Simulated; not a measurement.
# CSO: one candidate structure

Where does CSO go from the start given, structure listed in a database for this formula (Cm, No. 8)?

Program: an electronic-structure code. Level of theory: DFT PBE, scalar-relativistic, plane waves, PAW. These are calculated values, not measurements.

2 further runs of the same task are left out: 2 set aside as unsound or not needed.

**1. The system as given**

It takes space group Cm (No. 8, monoclinic). Conventional cell: a = 5.201 Å, b = 7.256 Å, c = 4.245 Å, α = 90.00°, β = 102.67°, γ = 90.00°. C (site symmetry m) has 1 O at 1.18 Å as nearest neighbours. Around S (site symmetry m) lie 1 C at 1.56 Å. O (site symmetry m) has 1 C at 1.18 Å as nearest neighbours.

Structure file:

```cif
data_structure
_symmetry_space_group_name_H-M 'Cm'
_symmetry_Int_Tables_number 8
_cell_length_a 5.2014
_cell_length_b 7.2557
_cell_length_c 4.2450
_cell_angle_alpha 90.000
_cell_angle_beta 102.669
_cell_angle_gamma 90.000
_cell_volume 156.31
loop_
_atom_site_label
_atom_site_type_symbol
_atom_site_symmetry_multiplicity
_atom_site_Wyckoff_symbol
_atom_site_fract_x
_atom_site_fract_y
_atom_site_fract_z
_atom_site_occupancy
C1 C 2 a 0.58039 0.00000 0.24834 1
S1 S 2 a 0.31168 0.00000 0.99850 1
O1 O 2 a 0.78374 0.00000 0.43643 1
```

This is candidate A: structure listed in a database for this formula (Cm, No. 8).

**2. A first look at the start (candidate A)**

input.yaml reads:

```yaml
crystal:
  lattice:
    - [2.600716, -3.627861, 0.0]
    - [2.600716, 3.627861, 0.0]
    - [-0.93099, 0.0, 4.141623]
  atoms:
    - { symbol: C, position: [0.580387, 0.580387, 0.248345] }
    - { symbol: S, position: [0.311682, 0.311682, 0.998505] }
    - { symbol: O, position: [0.783742, 0.783742, 0.436429] }
basis:
  ecutwfc: 420
kpoints:
  mp_grid: { grid: [4, 4, 4] }
hamiltonian:
  xc: pbe
scf:
  occupations: { method: gaussian, width: 0.1 }
  lower_state_search: "off"
output:
  forces: true
  stress: true
  eigenvalues: true
```

Launch:

```sh
$ dft run input.yaml --threads 1 --pin off --max-ram 2560MiB --backend cpu --events-out ev --progress --plain --runs-dir out
```

Log, cut to the lines that bear on the results:

```text
[...]
SCF converged after 8 iterations
Free energy (F): -1719.562996 eV
[...]
E sigma→0 (E₀):  -1719.562996 eV
Fermi energy:    0.566019 eV
[...]
--- Forces (eV/Å), atoms counted from 1 ---
  atom   1  C      0.74624126    -0.00000000     0.64630921
  atom   2  S     -0.21087471     0.00000000    -0.18894660
  atom   3  O     -0.53525983     0.00000000    -0.45727390
[...]
--- Stress (GPa, compression-positive) ---
        0.113086       0.000000      -0.372726
        0.000000       0.075996       0.000000
       -0.372728       0.000000       0.046981
  P = ⅓ Tr σ = 0.0787 GPa (0.787 kbar)
--- Band table (eV; the first three rows and the last of 24) ---
  k-point 0: bands = ["-22.9644", "-15.2570", "-8.3950", "-6.0472", "-5.9787", "-5.8860", "-2.0762", "-1.9657", "3.0589", "3.0679", "3.7169", "6.5229"]
[...]
```

Wall time 2.7 s (1 thread of Arm Neoverse V1, shared host); peak memory 0.3 GiB.

From the probe: pressure 0.1 GPa, largest force 0.99 eV/Å, gap on this mesh 4.93 eV. With stress or forces this large, a rough relaxation on a coarse mesh goes ahead of the careful one.

**3. Rough relaxation on the coarse mesh (candidate A)**

input.yaml: that of step 2 with these lines changed.

```diff
@@ -22 +22,6 @@
   eigenvalues: true
+relax:
+  adjacent_minimum: "off"
+  f_tol: 0.04
+  max_steps: 70
+  cell: { stress_tol: 0.4 }
```

Launch:

```sh
$ dft run input.yaml --threads 1 --pin off --max-ram 2560MiB --backend cpu --events-out ev --progress --plain --runs-dir out
```

Log:

```text
Warning: RAYON_NUM_THREADS=1 ignored (pool sized by the plan → 1); use --threads N
Engine: dft, aarch64-unknown-linux-gnu
Pseudopotentials: kind: paw
Pseudopotential: C, paw, valence charge 4, recommended cutoff 420 eV (normal), C.paw
Pseudopotential: S, paw, valence charge 6, recommended cutoff 420 eV (normal), S.paw
Pseudopotential: O, paw, valence charge 6, recommended cutoff 420 eV (normal), O.paw
Functional definition: PBE
  parameter kappa = 0.804
  parameter beta = 0.06672455060314922
  exchange = pbe_x(kappa = kappa, mu = beta*pi^2/3)
  correlation = pbe_c(beta = beta)
Crystal: 3 atoms, lattice volume = 78.153 Å³
Basis set: ecut = 420 eV, 1521 PW (Γ), exchange–correlation on 60×60×60 points (8 copies of the dense FFT grid, shifted against one another)
Bands: 12, of which v1, the nominal top of the filled ones, is band 8 counted from 1 (7 counted from 0)
Symmetry: 2 space group operations
Space group: Cm (ITA 8), of the structure as read, at distance tolerance 4.3e-5 Å
k-points: 24 of 64 (time reversal used)
Non-local potential: C, projectors of the file, l = 0: 2, l = 1: 2, l = 2: 1
Non-local potential: S, projectors of the file, l = 0: 2, l = 1: 2, l = 2: 2
Non-local potential: O, projectors of the file, l = 0: 2, l = 1: 2, l = 2: 1
PAW form: soft (Blöchl's): semilocal exchange-correlation on the pseudo side does not see the compensation charge
PAW one-centre angular grid: C, 110 points (default); XC on 64 Gauss nodes
PAW one-centre angular grid: S, 110 points (default); XC on 64 Gauss nodes
PAW one-centre angular grid: O, 110 points (default); XC on 64 Gauss nodes
Initial density: superposition of atomic densities (neutral atoms: chi_scale 0, normalization atom), corrected by the library's trained network
Initial wavefunctions: pseudopotential atomic-orbital guess
Functional: x = pbe(κ = 0.804, μ = 0.2195149727645171), c = pbe(β = 0.06672455060314922)
SCF iter   1: F=—  HF=-1719.568954 eV  |F-HF|=—  |Δ(HF+E_count)|=         —  Δρ=4.18e-3  dr2=2.52e-2  ethr=1.77e-3  ⟨swp⟩=5.4  Hψ=1957  notcnv=0
preconditioner: auto → none  [insulator: Δε(μ)=4.969 eV  Ē_g=11.315 eV  σ=0.100 eV  W_gap=1.00  n_scr=12 (ndim 8)  ℏωp=15.7 eV  f_vac=0.228  D(μ)=0.00/eV (n_scr^D=0)  ε∞_Penn≈2.9]
SCF iter   2: F=—  HF=-1719.566632 eV  |F-HF|=—  |Δ(HF+E_count)|=   2.32e-3  Δρ=3.71e-3  dr2=1.92e-2  ethr=1.58e-4  ⟨swp⟩=2.4  Hψ=719  notcnv=0
SCF iter   3: F=—  HF=-1719.562279 eV  |F-HF|=—  |Δ(HF+E_count)|=   4.35e-3  Δρ=8.30e-4  dr2=3.20e-4  ethr=1.20e-4  ⟨swp⟩=2.1  Hψ=450  notcnv=0
SCF iter   4: F=—  HF=-1719.562993 eV  |F-HF|=—  |Δ(HF+E_count)|=   7.14e-4  Δρ=6.20e-4  dr2=3.35e-4  ethr=2.00e-6  ⟨swp⟩=2.0  Hψ=443  notcnv=0
SCF iter   5: F=—  HF=-1719.562988 eV  |F-HF|=—  |Δ(HF+E_count)|=   5.07e-6  Δρ=1.57e-4  dr2=2.22e-5  ethr=2.00e-6  ⟨swp⟩=2.8  Hψ=498  notcnv=0
SCF iter   6: F=—  HF=-1719.562994 eV  |F-HF|=—  |Δ(HF+E_count)|=   6.15e-6  Δρ=5.07e-5  dr2=1.48e-6  ethr=1.39e-7  ⟨swp⟩=1.2  Hψ=320  notcnv=0
SCF iter   7: F=—  HF=-1719.562996 eV  |F-HF|=—  |Δ(HF+E_count)|=   1.41e-6  Δρ=1.30e-5  dr2=1.97e-7  ethr=9.23e-9  ⟨swp⟩=2.4  Hψ=435  notcnv=0
SCF iter   8: F=-1719.562996 eV  HF=-1719.562996 eV  |F-HF|=1.72e-8  |Δ(HF+E_count)|=   1.33e-8  Δρ=4.21e-6  dr2=2.18e-8  ethr=6.25e-10  ⟨swp⟩=5.2  Hψ=1261  notcnv=0
SCF 1 converged in 8 iterations: F = -1719.562996 eV  dr2 = 2.18e-8
relax step   1: F+E_penalty+E_count = -1719.56299553 eV  Δ(F+E_penalty+E_count) = +0.000e0 eV  max|allowed force component| = 7.462e-1 eV/Å  Δτ_max = 0.0000 Å  P = +0.079 GPa  Ω = 78.153 Å³  (8 SCF iters, dr2 threshold 1.00e-7 eV, accepted)
Crystal: 3 atoms, lattice volume = 80.238 Å³
Basis set: ecut = 420 eV, 1583 PW (Γ), exchange–correlation on 60×60×60 points (8 copies of the dense FFT grid, shifted against one another)
Initial density: handed on by an earlier stage of this run
Initial wavefunctions: those handed on with the density
iter 1 solved again at ethr=2.04e-5 eV; its pass at ethr=3.10e-3 eV (dr2=3.27e-3 eV) is discarded
SCF iter   1: F=—  HF=-1719.568929 eV  |F-HF|=—  |Δ(HF+E_count)|=         —  Δρ=3.00e-3  dr2=3.15e-3  ethr=2.04e-5  ⟨swp⟩=2.0  Hψ=2249  notcnv=0
preconditioner: auto → none  [insulator: Δε(μ)=4.965 eV  Ē_g=11.311 eV  σ=0.100 eV  W_gap=1.00  n_scr=12 (ndim 8)  ℏωp=15.5 eV  f_vac=0.240  D(μ)=0.00/eV (n_scr^D=0)  ε∞_Penn≈2.9]
SCF iter   2: F=—  HF=-1719.568301 eV  |F-HF|=—  |Δ(HF+E_count)|=   6.28e-4  Δρ=1.40e-3  dr2=7.72e-4  ethr=1.97e-5  ⟨swp⟩=2.8  Hψ=454  notcnv=0
SCF iter   3: F=—  HF=-1719.568356 eV  |F-HF|=—  |Δ(HF+E_count)|=   5.52e-5  Δρ=1.13e-3  dr2=7.72e-4  ethr=4.83e-6  ⟨swp⟩=2.0  Hψ=466  notcnv=0
SCF iter   4: F=—  HF=-1719.568210 eV  |F-HF|=—  |Δ(HF+E_count)|=   1.46e-4  Δρ=1.93e-4  dr2=1.41e-5  ethr=4.82e-6  ⟨swp⟩=2.5  Hψ=492  notcnv=0
SCF iter   5: F=—  HF=-1719.568144 eV  |F-HF|=—  |Δ(HF+E_count)|=   6.59e-5  Δρ=6.37e-5  dr2=3.51e-6  ethr=8.81e-8  ⟨swp⟩=2.8  Hψ=472  notcnv=0
SCF iter   6: F=-1719.568144 eV  HF=-1719.568144 eV  |F-HF|=2.93e-8  |Δ(HF+E_count)|=   5.01e-7  Δρ=2.12e-5  dr2=2.16e-7  ethr=1.87e-9  ⟨swp⟩=3.8  Hψ=1382  notcnv=0
SCF 2 converged in 6 iterations: F = -1719.568144 eV  dr2 = 2.16e-7
relax step   2: F+E_penalty+E_count = -1719.56814372 eV  Δ(F+E_penalty+E_count) = -5.148e-3 eV  max|allowed force component| = 2.706e-1 eV/Å  Δτ_max = 0.0337 Å  P = +0.273 GPa  Ω = 80.238 Å³  energy of the carried Pulay correction = -2.994e-3 eV  (6 SCF iters, dr2 threshold 3.00e-7 eV, accepted)
Crystal: 3 atoms, lattice volume = 82.315 Å³
Basis set: ecut = 420 eV, 1607 PW (Γ), exchange–correlation on 60×60×60 points (8 copies of the dense FFT grid, shifted against one another)
iter 1 solved again at ethr=2.71e-5 eV; its pass at ethr=3.10e-3 eV (dr2=4.33e-3 eV) is discarded
SCF iter   1: F=—  HF=-1719.568840 eV  |F-HF|=—  |Δ(HF+E_count)|=         —  Δρ=3.12e-3  dr2=4.22e-3  ethr=2.71e-5  ⟨swp⟩=2.0  Hψ=2232  notcnv=0
preconditioner: auto → none  [insulator: Δε(μ)=5.002 eV  Ē_g=11.279 eV  σ=0.100 eV  W_gap=1.00  n_scr=12 (ndim 8)  ℏωp=15.3 eV  f_vac=0.250  D(μ)=0.00/eV (n_scr^D=0)  ε∞_Penn≈2.8]
SCF iter   2: F=—  HF=-1719.567834 eV  |F-HF|=—  |Δ(HF+E_count)|=   1.01e-3  Δρ=1.45e-3  dr2=7.80e-4  ethr=2.64e-5  ⟨swp⟩=2.8  Hψ=464  notcnv=0
SCF iter   3: F=—  HF=-1719.567833 eV  |F-HF|=—  |Δ(HF+E_count)|=   9.57e-7  Δρ=8.68e-4  dr2=4.91e-4  ethr=4.87e-6  ⟨swp⟩=2.0  Hψ=436  notcnv=0
SCF iter   4: F=—  HF=-1719.567733 eV  |F-HF|=—  |Δ(HF+E_count)|=   9.94e-5  Δρ=2.17e-4  dr2=2.11e-5  ethr=3.07e-6  ⟨swp⟩=2.4  Hψ=437  notcnv=0
SCF iter   5: F=—  HF=-1719.567664 eV  |F-HF|=—  |Δ(HF+E_count)|=   6.98e-5  Δρ=9.99e-5  dr2=9.23e-6  ethr=1.32e-7  ⟨swp⟩=2.6  Hψ=500  notcnv=0
SCF iter   6: F=—  HF=-1719.567662 eV  |F-HF|=—  |Δ(HF+E_count)|=   1.56e-6  Δρ=3.18e-5  dr2=4.76e-7  ethr=5.77e-8  ⟨swp⟩=2.0  Hψ=435  notcnv=0
SCF iter   7: F=-1719.567662 eV  HF=-1719.567662 eV  |F-HF|=9.73e-9  |Δ(HF+E_count)|=   1.78e-8  Δρ=6.75e-6  dr2=2.56e-8  ethr=1.87e-9  ⟨swp⟩=6.0  Hψ=1475  notcnv=0
SCF 3 converged in 7 iterations: F = -1719.567662 eV  dr2 = 2.56e-8
relax step   3: F+E_penalty+E_count = -1719.56766195 eV  Δ(F+E_penalty+E_count) = +4.818e-4 eV  max|allowed force component| = 1.017e-1 eV/Å  Δτ_max = 0.0340 Å  P = +0.069 GPa  Ω = 82.315 Å³  energy of the carried Pulay correction = -5.899e-3 eV  (7 SCF iters, dr2 threshold 3.00e-7 eV, accepted)
Crystal: 3 atoms, lattice volume = 82.384 Å³
Basis set: ecut = 420 eV, 1603 PW (Γ), exchange–correlation on 60×60×60 points (8 copies of the dense FFT grid, shifted against one another)
iter 1 solved again at ethr=4.78e-6 eV; its pass at ethr=3.10e-3 eV (dr2=7.65e-4 eV) is discarded
SCF iter   1: F=—  HF=-1719.568190 eV  |F-HF|=—  |Δ(HF+E_count)|=         —  Δρ=1.64e-3  dr2=9.77e-4  ethr=4.78e-6  ⟨swp⟩=3.0  Hψ=2170  notcnv=0
preconditioner: auto → none  [insulator: Δε(μ)=5.000 eV  Ē_g=11.278 eV  σ=0.100 eV  W_gap=1.00  n_scr=12 (ndim 8)  ℏωp=15.3 eV  f_vac=0.248  D(μ)=0.00/eV (n_scr^D=0)  ε∞_Penn≈2.8]
SCF iter   2: F=—  HF=-1719.567950 eV  |F-HF|=—  |Δ(HF+E_count)|=   2.39e-4  Δρ=7.20e-4  dr2=1.39e-4  ethr=4.78e-6  ⟨swp⟩=2.1  Hψ=456  notcnv=0
SCF iter   3: F=—  HF=-1719.567860 eV  |F-HF|=—  |Δ(HF+E_count)|=   9.05e-5  Δρ=1.29e-4  dr2=5.63e-6  ethr=8.68e-7  ⟨swp⟩=2.0  Hψ=451  notcnv=0
SCF iter   4: F=—  HF=-1719.567860 eV  |F-HF|=—  |Δ(HF+E_count)|=   9.48e-8  Δρ=4.71e-5  dr2=1.85e-6  ethr=3.52e-8  ⟨swp⟩=3.0  Hψ=478  notcnv=0
SCF iter   5: F=—  HF=-1719.567860 eV  |F-HF|=—  |Δ(HF+E_count)|=   1.77e-7  Δρ=3.21e-5  dr2=8.79e-7  ethr=1.15e-8  ⟨swp⟩=2.0  Hψ=480  notcnv=0
SCF iter   6: F=-1719.567860 eV  HF=-1719.567860 eV  |F-HF|=9.04e-8  |Δ(HF+E_count)|=   1.54e-7  Δρ=1.15e-5  dr2=1.06e-7  ethr=1.87e-9  ⟨swp⟩=3.9  Hψ=1097  notcnv=0
SCF 4 converged in 6 iterations: F = -1719.567860 eV  dr2 = 1.06e-7
relax step   4: F+E_penalty+E_count = -1719.56785951 eV  Δ(F+E_penalty+E_count) = -1.976e-4 eV  max|allowed force component| = 3.025e-2 eV/Å  Δτ_max = 0.0235 Å  P = -0.054 GPa  Ω = 82.384 Å³  energy of the carried Pulay correction = -5.994e-3 eV  (6 SCF iters, dr2 threshold 3.00e-7 eV, accepted)
Basis set: ecut = 420 eV, 1603 PW (Γ), exchange–correlation on 64×64×60 points (8 copies of the dense FFT grid, shifted against one another)
Initial wavefunctions: pseudopotential atomic-orbital guess (no wavefunctions were taken with the density)
iter 1 solved again at ethr=1.15e-6 eV; its pass at ethr=3.10e-3 eV (dr2=1.85e-4 eV) is discarded
SCF iter   1: F=—  HF=-1719.575387 eV  |F-HF|=—  |Δ(HF+E_count)|=         —  Δρ=3.31e-4  dr2=1.43e-5  ethr=1.15e-6  ⟨swp⟩=3.2  Hψ=2795  notcnv=0
preconditioner: auto → none  [insulator: Δε(μ)=5.000 eV  Ē_g=11.279 eV  σ=0.100 eV  W_gap=1.00  n_scr=12 (ndim 8)  ℏωp=15.3 eV  f_vac=0.247  D(μ)=0.00/eV (n_scr^D=0)  ε∞_Penn≈2.8]
SCF iter   2: F=—  HF=-1719.575835 eV  |F-HF|=—  |Δ(HF+E_count)|=   4.48e-4  Δρ=1.69e-4  dr2=1.07e-5  ethr=8.97e-8  ⟨swp⟩=2.0  Hψ=480  notcnv=0
SCF iter   3: F=—  HF=-1719.575925 eV  |F-HF|=—  |Δ(HF+E_count)|=   9.04e-5  Δρ=1.16e-4  dr2=4.92e-6  ethr=6.70e-8  ⟨swp⟩=2.6  Hψ=509  notcnv=0
SCF iter   4: F=—  HF=-1719.575975 eV  |F-HF|=—  |Δ(HF+E_count)|=   4.94e-5  Δρ=1.50e-5  dr2=4.55e-8  ethr=3.08e-8  ⟨swp⟩=2.6  Hψ=486  notcnv=0
SCF iter   5: F=—  HF=-1719.575976 eV  |F-HF|=—  |Δ(HF+E_count)|=   7.23e-7  Δρ=3.71e-6  dr2=9.05e-9  ethr=2.84e-10  ⟨swp⟩=2.0  Hψ=429  notcnv=0
SCF iter   6: F=-1719.575976 eV  HF=-1719.575976 eV  |F-HF|=1.76e-9  |Δ(HF+E_count)|=   1.62e-8  Δρ=1.71e-6  dr2=1.28e-9  ethr=1.20e-11  ⟨swp⟩=5.1  Hψ=1135  notcnv=0
SCF 5 converged in 6 iterations: F = -1719.575976 eV  dr2 = 1.28e-9
relax step   5: F+E_penalty+E_count = -1719.57597557 eV  Δ(F+E_penalty+E_count) = -8.116e-3 eV  max|allowed force component| = 2.821e-2 eV/Å  Δτ_max = 0.0000 Å  P = +0.103 GPa  Ω = 82.384 Å³  stress off target by 2.66e-1 GPa  SCF on the basis re-selected at this cell (its energy is not comparable with the rows above)  (6 SCF iters)
basis re-selected at this cell: Δ(F+E_penalty+E_count) = -8.116e-3 eV, ΔP = +0.157 GPa vs the last step (what re-selecting the basis moved, of the pressure what is left beyond the Pulay correction that the steps carried, after the strain that the cell walked since its last selection, with what the two solves' SCF thresholds leave and, on support functions, any second-order correction that the steps lacked; it is no measure of the basis error at this ecutwfc). The dense FFT grid was sized anew with the basis: this SCF ran on 32×32×30 points, the steps before it on 30×30×30, so part of this shift can come from that change (see relax.cell in the input reference). This SCF's stress stands 2.66e-1 GPa from its target on what of the cell is left free (relax.cell.stress_tol is 4.00e-1 GPa) and its largest allowed force component is 2.82e-2 eV/Å (relax.f_tol is 4.00e-2 eV/Å): within both
SCF converged after 6 iterations
Free energy (F): -1719.575976 eV
Harris-Foulkes:  -1719.575976 eV  (|F-HF|=1.76e-9)
Internal energy: -1719.575976 eV  (E = F + TS)
E sigma→0 (E₀):  -1719.575976 eV
Fermi energy:    0.319857 eV
--- Per-component energies (eV) ---
  E_band       = -143.252108
  E_kinetic    = 364.893521
  E_local      = -1087.625177  (includes V_loc(G=0)·N_el)
  E_nonlocal   = 105.526619
  E_hartree    = 378.177234
  E_xc         = -214.607969
  E_vxc        = -234.969977  (∫ρ·V_xc dr)
  E_paw        = -857.682836  (= ΣΔE_a)
  E_vpaw       = -47.433769  (= ΣTr[D̂ρ^β])
  E_aug_tail   = 0.002441  (compensation charges beyond the density's cutoff)
  E_ewald      = -408.259809
  E_smearing   = -0.000000  (= −TS)
  E_closure    = -0.000000  (closes the sum)
  Σ components = -1719.575976   (vs F -1719.575976, Δ=0.00e0)
--- Forces (eV/Å), atoms counted from 1 ---
  atom   1  C     -0.01775563    -0.00000000    -0.02821019
  atom   2  S      0.02071088     0.00000000     0.02616912
  atom   3  O     -0.00294187     0.00000000     0.00205050
  max |Σ_I F_I| component: 1.34e-5 eV/Å
--- Stress (GPa, compression-positive) ---
        0.177002       0.000000      -0.122786
        0.000000       0.034599       0.000000
       -0.122788       0.000000       0.095905
  P = ⅓ Tr σ = 0.1025 GPa (1.025 kbar)
--- Band table (eV; the first three rows and the last of 24) ---
  k-point 0: bands = ["-23.3992", "-15.4601", "-8.6217", "-6.4178", "-6.3723", "-6.2611", "-2.3243", "-2.2469", "2.8375", "2.8545", "3.3776", "6.1925"]
  k-point 1: bands = ["-23.3957", "-15.4545", "-8.4802", "-6.5975", "-6.4118", "-6.3740", "-2.4615", "-2.2162", "2.9296", "3.0718", "4.2532", "6.1637"]
  k-point 2: bands = ["-23.3922", "-15.4488", "-8.2975", "-6.8824", "-6.4599", "-6.4057", "-2.5881", "-2.1848", "3.0046", "3.4096", "5.6127", "6.1077"]
  k-point 23: bands = ["-23.3858", "-15.4064", "-8.3382", "-6.7452", "-6.6374", "-6.5752", "-2.6105", "-2.5761", "3.4113", "3.5300", "5.4118", "6.8827"]
--- Relaxed structure (4 steps of the walk, 4 accepted, 1 SCFs on fresh bases) ---
  F+E_penalty+E_count = -1719.57597557 eV   max|allowed force component| = 2.821e-2 eV/Å   (the final SCF, on the basis selected at the relaxed cell)
  cell:  # Å, volume = 82.3838 Å³
    - [2.6881115068871266, -3.6245280709783136, -0.0004781735770639513]
    - [2.6881115068871266, 3.6245280709783136, -0.00047817357706394977]
    - [-0.9630368508063191, 7.499050467606725e-19, 4.227957950810132]
  atoms:
    - { symbol: C, position: [0.5806340222296437, 0.5806340222296437, 0.24893256673120392] }
    - { symbol: S, position: [0.31976808586581085, 0.31976808586581085, 1.0005492297871998] }
    - { symbol: O, position: [0.7754088919045456, 0.7754088919045456, 0.4337972034815959] }
```

Wall time 16 s (1 thread of Arm Neoverse V1, shared host); peak memory 0.33 GiB.

The steps of the relaxation:

```
step  E - E(step 1) (eV/cell)  largest force component (eV/Å)  pressure (GPa)  volume (Å³)
   1                   0.0000                          0.7462            0.08        78.15
   2                  -0.0051                          0.2706            0.27        80.24
   3                  -0.0047                          0.1017            0.07        82.32
   4                  -0.0049                          0.0302           -0.05        82.38
   5                  -0.0130                          0.0282            0.10        82.38
```

Step 1 is the start. Step 5 repeats the geometry before it on a plane-wave basis chosen anew for that cell, so its energy need not be comparable with the rows above.

Lengths and angles in the start's conventional setting:

|  | before | after | change |
| --- | --- | --- | --- |
| a (Å) | 5.201 | 5.376 | +3.4 % |
| b (Å) | 7.256 | 7.249 | -0.1 % |
| c (Å) | 4.245 | 4.336 | +2.2 % |
| β (°) | 102.67 | 102.84 | +0.2 % |
| volume (Å³/atom) | 26.05 | 27.46 | +5.4 % |
| shortest distance (Å) | 1.177 | 1.169 | -0.7 % |
| space group (0.01 Å) | Cm | Cm | same |

Forces and stress were held to the start's 2 operations: a distortion of lower symmetry was not tested.

(Continued in part 2 of 3.)
